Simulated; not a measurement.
# NaAsH (quartet): trial inputs and their diagnosis at a displaced geometry (v1)

2 inputs are run for NaAsH (quartet) as typed; the log has to tell whether the result can be used and what must change.

Computed with an electronic-structure code, Gaussian basis. Level: the settings change from run to run.

43 further runs of the same task are left out: 15 for a known fault of the program, 14 that didn't finish, 14 set aside as unsound or not needed.

### 1 What is computed

The geometry is a PBE0/def2-TZVP stationary point (not a proven minimum) with its atoms shifted at random (size 0.040 Å). No spin-orbit coupling is included. The filled d shell of As may be among the frozen orbitals whatever the setting's name suggests; the logs give the count.

3 atoms, charge 0, spin multiplicity 4.

Atoms are counted from 1 here; the program's logs count them from 0.

Bond lengths: As1–H3 1.485 Å.

### 2 Attempt 1

Input file in.yaml:

```yaml
crystal:
  periodic: [false, false, false]
  atoms:
    - {symbol: As, position_ang: [-0.015433, -0.009008, 0.798673]}
    - {symbol: Na, position_ang: [-0.016266, -0.025151, -3.080980]}
    - {symbol: H, position_ang: [0.031698, 0.034159, 2.282307]}
basis:
  gaussian: {orbitals: cc-pVDZ}
magnetization: {spin_polarized: false, initial_magnetization: 3}
correlation: {method: ccsd_t, frozen_orbitals: {As: 20}}
output: {forces: true}
```

Started as:

```bash
$ dft run in.yaml --threads 1 --pin off --events-out ev --progress --plain --max-ram 2393MiB
```

Standard output:

```text
Functional definition: HF
  name "HF"
  cite "Fock, Z. Phys. 61, 126 (1930) doi:10.1007/BF01340294"
  parent pbe
  exchange = exact_x
  correlation = 0
Error: "frozen_orbitals" has no count for Na
```

Wall time 0.03 s (1 thread of Arm Neoverse V1, shared host).

**Diagnosis.** The run was refused. The frozen-orbital counts are incomplete or too large. To mend it, leave frozen_orbitals out, or give each element a count that its core has.

### 3 Attempt 2

Input file in.yaml:

```yaml
crystal:
  periodic: [false, false, false]
  atoms:
    - {symbol: As, position_ang: [-0.029164, -0.017022, 1.509252]}
    - {symbol: Na, position_ang: [-0.030738, -0.047528, -5.822128]}
    - {symbol: H, position_ang: [0.059900, 0.064550, 4.312876]}
basis:
  gaussian: {orbitals: STO-3G}
magnetization: {spin_polarized: false, initial_magnetization: 3}
correlation: {active_space: {window: {electrons: 5, orbitals: 5}}}
accuracy: high
output: {forces: true}
```

Same command.

Standard output, shortened:

```text
Functional definition: HF
  name "HF"
  cite "Fock, Z. Phys. 61, 126 (1930) doi:10.1007/BF01340294"
  parent pbe
[...]
327 factors; integrals over basis functions are off by at most 2.5e-8 eV
[...]
mean field -64473.32392188 eV, -2369.3509525405 hartree, gradient 2.2e-8 eV, S^2 3.750000; 13 other end points of the search recorded, 0 dependent functions left out
reference -64473.32392188 eV, -2369.3509525405 hartree; 24, 21 occupied and 4, 7 virtual orbitals, 327 factors
state -64474.79539015 eV, -2369.4050280021 hartree
[...]
Total energy: -64474.79539015 eV, -2369.4050280021 hartree
Atom 0 at    -0.029164    -0.017022     1.509252 Å, force     0.019398     0.017766     0.610625 eV/Å
Atom 1 at    -0.030738    -0.047528    -5.822128 Å, force     0.000000     0.000000     0.000000 eV/Å
Atom 2 at     0.059900     0.064550     4.312876 Å, force    -0.019398    -0.017766    -0.610625 eV/Å
Dipole moment:    -0.000574    -0.000526    -0.018103 e Å
```

It took 1.3 s on 1 thread of Arm Neoverse V1, shared host.

What is wrong: The run converged, which proves nothing about the input. The coordinates are scaled by the bohr-ångström factor. The shortest distance is 2.81 Å, against 1.49 Å in the geometry of step 1. Its energy belongs to another geometry. To mend it, restore the coordinates in ångström.

### 4 Summary

| attempt | level | ended | cause | time |
| --- | --- | --- | --- | --- |
| 1 | CCSD(T) on ROHF/cc-pVDZ | refused | the frozen-orbital counts are incomplete or too large | 0.03 s |
| 2 | CASSCF(5,5)/STO-3G | converged | the coordinates are scaled by the bohr-ångström factor | 1.3 s |

1 refused, 1 converged. The input that converges on a wrong geometry or spin is the dangerous one: no error points at it, so geometry and ⟨S²⟩ have to be checked.
